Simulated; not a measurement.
# Molecular dynamics of Na₃Ta₄Ge₄O₂₀

The input (input.yaml):

```yaml
crystal:
  lattice:
    - [0.317089, 4.50258, 6.80196]
    - [0.317089, -4.50258, 6.80196]
    - [6.91143, 0.0, 0.0]
  atoms:
    - { symbol: Na, position: [0.196, 0.554, 0.125] }
    - { symbol: Na, position: [0.304, 0.946, 0.375] }
    - { symbol: Ta, position: [0.0, 0.0, 0.0] }
    - { symbol: Ta, position: [0.25, 0.25, 0.75] }
    - { symbol: Ge, position: [0.9433, 0.3067, 0.375] }
    - { symbol: Ge, position: [0.5567, 0.1933, 0.125] }
    - { symbol: O, position: [0.937, 0.813, 0.125] }
    - { symbol: O, position: [0.563, 0.687, 0.375] }
    - { symbol: O, position: [0.153, 0.253, 0.488] }
    - { symbol: O, position: [0.997, 0.097, 0.262] }
    - { symbol: O, position: [0.347, 0.247, 0.012] }
    - { symbol: O, position: [0.503, 0.403, 0.238] }
    - { symbol: O, position: [0.755, 0.355, 0.539] }
    - { symbol: O, position: [0.895, 0.495, 0.211] }
    - { symbol: O, position: [0.745, 0.145, 0.961] }
    - { symbol: O, position: [0.605, 0.005, 0.289] }
    - { symbol: Na, position: [0.804, 0.446, 0.875] }
    - { symbol: Ta, position: [0.5, 0.5, 0.5] }
    - { symbol: Ta, position: [0.75, 0.75, 0.25] }
    - { symbol: Ge, position: [0.4433, 0.8067, 0.875] }
    - { symbol: Ge, position: [0.0567, 0.6933, 0.625] }
    - { symbol: O, position: [0.437, 0.313, 0.625] }
    - { symbol: O, position: [0.063, 0.187, 0.875] }
    - { symbol: O, position: [0.653, 0.753, 0.988] }
    - { symbol: O, position: [0.497, 0.597, 0.762] }
    - { symbol: O, position: [0.847, 0.747, 0.512] }
    - { symbol: O, position: [0.003, 0.903, 0.738] }
    - { symbol: O, position: [0.255, 0.855, 0.039] }
    - { symbol: O, position: [0.395, 0.995, 0.711] }
    - { symbol: O, position: [0.245, 0.645, 0.461] }
    - { symbol: O, position: [0.105, 0.505, 0.789] }
basis:
  ecutwfc: 420.0
kpoints:
  mp_grid: { grid: [2, 2, 2] }
hamiltonian:
  xc: pbe
scf:
  occupations: { method: fermi_dirac, width: 0.05 }
  lower_state_search: "off"
md:
  timestep: 1
  n_steps: 230
  ensemble: nve
  temperature: 1400.0
  initial_velocities: maxwell_boltzmann
  seed: 283254
```

Launched with:

```bash
$ dft run input.yaml --threads 4 --pin off --max-ram 10240MiB --backend cpu --events-out ev --progress --plain --runs-dir out
```

It starts from an unrelaxed structure (largest force component 1.43 eV/Å).

Output, in part (step lines):

```
md step     0: t =     0.00 fs  T =  1400.0 K  F+E_penalty+E_count = -72734.98384875 eV  E_kin = 5.428920 eV  conserved = -72729.55492880 eV  (14 SCF iters)
md step     1: t =     1.00 fs  T =  1394.0 K  F+E_penalty+E_count = -72734.96039684 eV  E_kin = 5.405472 eV  conserved = -72729.55492446 eV  (12 SCF iters)
md step     2: t =     2.00 fs  T =  1379.4 K  F+E_penalty+E_count = -72734.90390699 eV  E_kin = 5.349038 eV  conserved = -72729.55486861 eV  (12 SCF iters)
md step     3: t =     3.00 fs  T =  1356.6 K  F+E_penalty+E_count = -72734.81550801 eV  E_kin = 5.260755 eV  conserved = -72729.55475295 eV  (12 SCF iters)
md step     4: t =     4.00 fs  T =  1326.2 K  F+E_penalty+E_count = -72734.69733714 eV  E_kin = 5.142769 eV  conserved = -72729.55456787 eV  (12 SCF iters)
md step     5: t =     5.00 fs  T =  1289.0 K  F+E_penalty+E_count = -72734.55266505 eV  E_kin = 4.998358 eV  conserved = -72729.55430658 eV  (5 SCF iters)
md step     6: t =     6.00 fs  T =  1246.1 K  F+E_penalty+E_count = -72734.38598389 eV  E_kin = 4.832017 eV  conserved = -72729.55396689 eV  (4 SCF iters)
md step     7: t =     7.00 fs  T =  1199.0 K  F+E_penalty+E_count = -72734.20299674 eV  E_kin = 4.649439 eV  conserved = -72729.55355811 eV  (5 SCF iters)
[... lines left out ...]
md step   230: t =   230.00 fs  T =   908.7 K  F+E_penalty+E_count = -72733.07705201 eV  E_kin = 3.523896 eV  conserved = -72729.55315624 eV  (15 SCF iters)
```

The steps, from the saved trajectory:

```tsv
time (fs)	T (K)	potential energy less start (eV)	conserved less start (meV/atom)
0	1400	0.000	0.00
7	1199	0.781	0.04
14	899	1.946	0.11
21	798	2.335	0.05
28	696	2.732	0.07
35	612	3.059	0.07
42	582	3.174	0.08
49	603	3.094	0.07
56	616	3.044	0.07
63	647	2.924	0.09
70	778	2.415	0.05
77	841	2.169	0.04
84	770	2.445	0.07
91	731	2.598	0.09
98	797	2.339	0.05
105	798	2.336	0.06
112	772	2.437	0.07
119	790	2.366	0.08
126	859	2.101	0.04
133	858	2.106	0.07
140	908	1.910	0.06
147	965	1.687	0.04
154	915	1.883	0.07
161	878	2.026	0.06
168	786	2.384	0.06
175	669	2.839	0.08
182	644	2.934	0.10
189	789	2.372	0.06
196	907	1.914	0.04
203	856	2.110	0.07
210	780	2.409	0.09
217	817	2.263	0.08
224	920	1.862	0.04
```

All steps were run. The conserved energy stayed within 0.11 meV per atom of its start (net change 0.057 meV per atom), so the integration is sound. A run of 0.23 ps of so small a system gives no equilibrium averages. Limits of this set-up: coarse k mesh, odd electron count without spin, no spin, though dangling bonds at a vacancy may carry it, a small cell, in which the defect meets its images, a typed lattice constant that wasn't relaxed here.

Mean squared displacements from the first frame to the last, about the centre of mass: Na 0.19 Å², Ta 0.03 Å², Ge 0.02 Å², O 0.06 Å².

Last frame:

```xyz
31
Lattice="0.3171 4.5026 6.8020 0.3171 -4.5026 6.8020 6.9114 0.0000 0.0000" Properties=species:S:1:pos:R:3
Na 1.174 -1.573 4.762
Na 2.694 -2.791 8.869
Ta -0.062 -0.063 0.067
Ta 5.215 0.021 3.366
Ge 2.962 2.856 8.467
Ge 1.039 1.506 5.125
O 1.295 0.596 11.911
O 3.166 -0.376 8.524
O 3.460 -0.627 2.820
O 2.164 4.020 7.416
O 0.057 0.729 3.843
O 1.921 0.414 6.101
O 4.164 1.931 7.528
O 2.041 1.917 9.696
O 6.979 2.564 6.187
O 2.084 2.667 4.077
Na 6.708 1.673 8.140
Ta 3.978 0.163 6.814
Ta 2.238 -0.047 10.218
Ge 6.415 -1.741 8.360
Ge 4.545 -2.912 5.210
O 4.496 0.757 4.995
O 6.128 -0.757 1.766
O 7.467 -0.647 9.171
O 5.652 -0.464 7.354
O 3.799 0.330 11.259
O 5.527 -3.955 6.155
O 0.598 -2.797 7.675
O 5.161 -2.666 9.249
O 3.563 -1.678 5.978
O 5.677 -1.762 4.354
```

Time of the run: 17 min on 4 threads of Intel(R) Xeon(R) Platinum 8488C (Sapphire Rapids), on a shared host, peak memory 2.1 GiB.
